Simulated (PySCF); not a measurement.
# GaICl2 (SMILES [Cl][Ga]([Cl])[I]) at B3LYP/def2-TZVPP (core potential)

What is the vertical ionisation energy of GaICl2 at B3LYP/def2-TZVPP (core potential)? Input form: a Python script.

The calculation is run with PySCF 2.14.0.

**1. The molecule**

GaICl2: 4 atoms, total charge 0, spin state singlet. SMILES: `[Cl][Ga]([Cl])[I]`. The shape is that of a PBE0-D4/def2-TZVP optimisation.

Bond lengths: Cl1–Ga2 2.120 Å, Ga2–Cl3 2.120 Å, Ga2–I4 2.450 Å. Angles: Cl1–Ga2–Cl3 118.1°, Cl1–Ga2–I4 121.0°, Cl3–Ga2–I4 121.0°.

**2. A single-point energy at B3LYP/def2-TZVPP (core potential)**

calc.py

```python
# [Cl][Ga]([Cl])[I]
from pyscf import gto, dft

mol = gto.M(
    atom='Cl 1.465100 0.324600 1.551500; Ga 0.045900 -0.065400 0.026000; Cl -0.333200 -2.085900 -0.490900; I -1.122400 1.766200 -1.106900',
    max_memory=1860,
    basis='def2-tzvpp',
    ecp={'I': 'def2-svp'},
    verbose=4,
)

myscf = dft.RKS(mol, xc='b3lyp')
myscf.grids.level = 4
myscf.conv_tol = 1e-10
myscf.kernel()
if not myscf.converged:
    myscf = myscf.newton().run(myscf.mo_coeff, myscf.mo_occ)

energy = myscf.e_tot
print('E(%s) = %.9f' % ('B3LYP', energy))
```

Started as:

```console
$ OMP_NUM_THREADS=1 python calc.py
```

The log of the run:

```text
PySCF version 2.14.0

[INPUT] num. atoms = 4
[INPUT] num. electrons = 90
[INPUT] charge = 0
[INPUT] spin (= nelec alpha-beta = 2S) = 0
[INPUT] symmetry False subgroup None
[INPUT] Mole.unit = angstrom
[INPUT] Symbol           X                Y                Z      unit          X                Y                Z       unit  Magmom
[INPUT]  1 Cl     1.465100000000   0.324600000000   1.551500000000 AA    2.768637745100   0.613405100034   2.931910082263 Bohr   0.0
[INPUT]  2 Ga     0.045900000000  -0.065400000000   0.026000000000 AA    0.086738429118  -0.123588088547   0.049132879239 Bohr   0.0
[INPUT]  3 Cl    -0.333200000000  -2.085900000000  -0.490900000000 AA   -0.629656744705  -3.941779723230  -0.927666554549 Bohr   0.0
[INPUT]  4 I     -1.122400000000   1.766200000000  -1.106900000000 AA   -2.121028602212   3.337634281207  -2.091737847281 Bohr   0.0

nuclear repulsion = 585.587606393894
number of shells = 60
number of NR pGTOs = 321
number of NR cGTOs = 182
basis = def2-tzvpp
ecp = {'I': 'def2-svp'}

******** <class 'pyscf.dft.rks.RKS'> ********
method = RKS
initial guess = minao
damping factor = 0
level_shift factor = 0
DIIS = <class 'pyscf.scf.diis.CDIIS'>
diis_start_cycle = 1
diis_space = 8
diis_damp = 0
SCF conv_tol = 1e-10
SCF conv_tol_grad = None
SCF max_cycles = 50
direct_scf = True
direct_scf_tol = 1e-13
XC library pyscf.dft.libxc version 7.0.0
    S. Lehtola, C. Steigemann, M. J.T. Oliveira, and M. A.L. Marques.,  SoftwareX 7, 1–5 (2018)
XC functionals = b3lyp
    P. J. Stephens, F. J. Devlin, C. F. Chabalowski, and M. J. Frisch.,  J. Phys. Chem. 98, 11623 (1994)
radial grids:
    Treutler-Ahlrichs [JCP 102, 346 (1995); DOI:10.1063/1.469408] (M4) radial grids

becke partition: Becke, JCP 88, 2547 (1988); DOI:10.1063/1.454033
pruning grids: <function nwchem_prune>
grids dens level: 4
symmetrized grids: False
atomic radii adjust function: <function treutler_atomic_radii_adjust>
small_rho_cutoff = 0
Set gradient conv threshold to 1e-05
Initial guess from minao.
tot grids = 119352
init E= -3100.92741865755
  HOMO = -0.563804033378738  LUMO = -0.508140798864948  gap/eV = 1.51467
cycle= 1 E= -3141.13583712474  delta_E= -40.2  |g|= 3.63  |ddm|= 19.3
  HOMO = -0.0255272433855569  LUMO = 0.000193200488367143  gap/eV = 0.69989
cycle= 2 E= -3136.48130916311  delta_E= 4.65  |g|=  4.8  |ddm|= 11.5
  HOMO = -0.137869616807956  LUMO = -0.0760657830967809  gap/eV = 1.68177
cycle= 3 E= -3142.71263702143  delta_E= -6.23  |g|= 1.34  |ddm|= 8.91
  HOMO = -0.287501012841798  LUMO = -0.129827129780601  gap/eV = 4.29052
cycle= 4 E= -3143.27435209428  delta_E= -0.562  |g|= 0.583  |ddm|=  2.7
  HOMO = -0.255129068381379  LUMO = -0.0939537940176727  gap/eV = 4.38580
cycle= 5 E= -3143.31582342285  delta_E= -0.0415  |g|=  0.2  |ddm|= 0.482
  HOMO = -0.294317384556352  LUMO = -0.0914971434010853  gap/eV = 5.51902
cycle= 6 E= -3143.32922063348  delta_E= -0.0134  |g|= 0.0372  |ddm|= 0.318
  HOMO = -0.295561117635259  LUMO = -0.0915204367548293  gap/eV = 5.55223
cycle= 7 E= -3143.32938297625  delta_E= -0.000162  |g|= 0.0172  |ddm|= 0.0386
  HOMO = -0.294466246509683  LUMO = -0.0905590792928543  gap/eV = 5.54860
cycle= 8 E= -3143.32941511447  delta_E= -3.21e-05  |g|= 0.00488  |ddm|= 0.0117
  HOMO = -0.294336631471948  LUMO = -0.0906697964422861  gap/eV = 5.54206
cycle= 9 E= -3143.32941783977  delta_E= -2.73e-06  |g|= 0.0013  |ddm|= 0.00344
  HOMO = -0.294387215993871  LUMO = -0.0906617373943853  gap/eV = 5.54365
cycle= 10 E= -3143.32941815278  delta_E= -3.13e-07  |g|= 0.000498  |ddm|= 0.0017
  HOMO = -0.294396664904158  LUMO = -0.0906895087301807  gap/eV = 5.54315
cycle= 11 E= -3143.32941820534  delta_E= -5.26e-08  |g|= 0.000165  |ddm|= 0.000483
  HOMO = -0.294379356685232  LUMO = -0.0906850189669878  gap/eV = 5.54281
cycle= 12 E= -3143.32941821093  delta_E= -5.59e-09  |g|= 2.57e-05  |ddm|= 0.000169
  HOMO = -0.29438034212172  LUMO = -0.090682433085566  gap/eV = 5.54290
cycle= 13 E= -3143.3294182111  delta_E= -1.77e-10  |g|= 6.23e-06  |ddm|= 3.47e-05
  HOMO = -0.294380774567461  LUMO = -0.0906829368545578  gap/eV = 5.54290
cycle= 14 E= -3143.32941821113  delta_E= -2.27e-11  |g|= 1.59e-06  |ddm|= 6.78e-06
  HOMO = -0.29438055434088  LUMO = -0.0906829929853743  gap/eV = 5.54289
Extra cycle  E= -3143.32941821112  delta_E= 3.64e-12  |g|= 1.78e-06  |ddm|= 2.78e-06
converged SCF energy = -3143.32941821112
E(B3LYP) = -3143.329418211
```

Run time: 52 s. Hardware: 1 thread of Arm Neoverse V1, shared host; peak memory 1.7 GiB.

**3. The doublet cation**

job.py

```python
from pyscf import gto, dft

system = gto.M(
    atom='''
Cl       1.465100       0.324600       1.551500
Ga       0.045900      -0.065400       0.026000
Cl      -0.333200      -2.085900      -0.490900
I       -1.122400       1.766200      -1.106900
''',
    charge=1,
    max_memory=1860,
    verbose=3,
    basis='def2-tzvpp',
    ecp={'I': 'def2-svp'},
    spin=1,
)

myscf = dft.UKS(system, xc='b3lyp')
myscf.grids.level = 4
myscf.conv_tol = 1e-10
myscf.kernel()
if not myscf.converged:
    myscf = myscf.newton().run(myscf.mo_coeff, myscf.mo_occ)

energy = myscf.e_tot
print(f'total energy: {energy:.8f} hartree')
```

Started as:

```console
$ OMP_NUM_THREADS=1 python job.py
```

The log of the run:

```text
WARN: HOMO -0.563804033378735 >= LUMO -0.563804033378738

converged SCF energy = -3142.95033894031  <S^2> = 0.75318588  2S+1 = 2.0031834
total energy: -3142.95033894 hartree
```

It took 1.9 min on 1 thread of Arm Neoverse V1, shared host; peak memory 1.7 GiB.

**4. Outcome**

Level: B3LYP/def2-TZVPP (core potential).

```
                                          quantity           value
                      singlet GaICl2: total energy  -3143.32942 Eh
                     singlet GaICl2: dipole moment          0.98 D
                       singlet GaICl2: HOMO energy        -8.01 eV
                       singlet GaICl2: LUMO energy        -2.47 eV
                     singlet GaICl2: HOMO–LUMO gap         5.54 eV
                      doublet cation: total energy  -3142.95034 Eh
doublet cation: HOMO energy (highest over α and β)       -13.74 eV
 doublet cation: LUMO energy (lowest over α and β)       -12.53 eV
                              doublet cation: ⟨S²⟩           0.753
vertical ionisation energy (to the doublet cation)       10.315 eV
```

Removing an electron at fixed nuclei costs 10.32 eV (995 kJ/mol). −ε(HOMO) before ionisation, 8.01 eV, is 2.30 eV below this ionisation energy. Mulliken charges (singlet GaICl2) run from -0.21 on Cl1 to +0.55 on Ga2. Mulliken charges (doublet cation) run from -0.02 on Cl1 to +0.57 on Ga2.
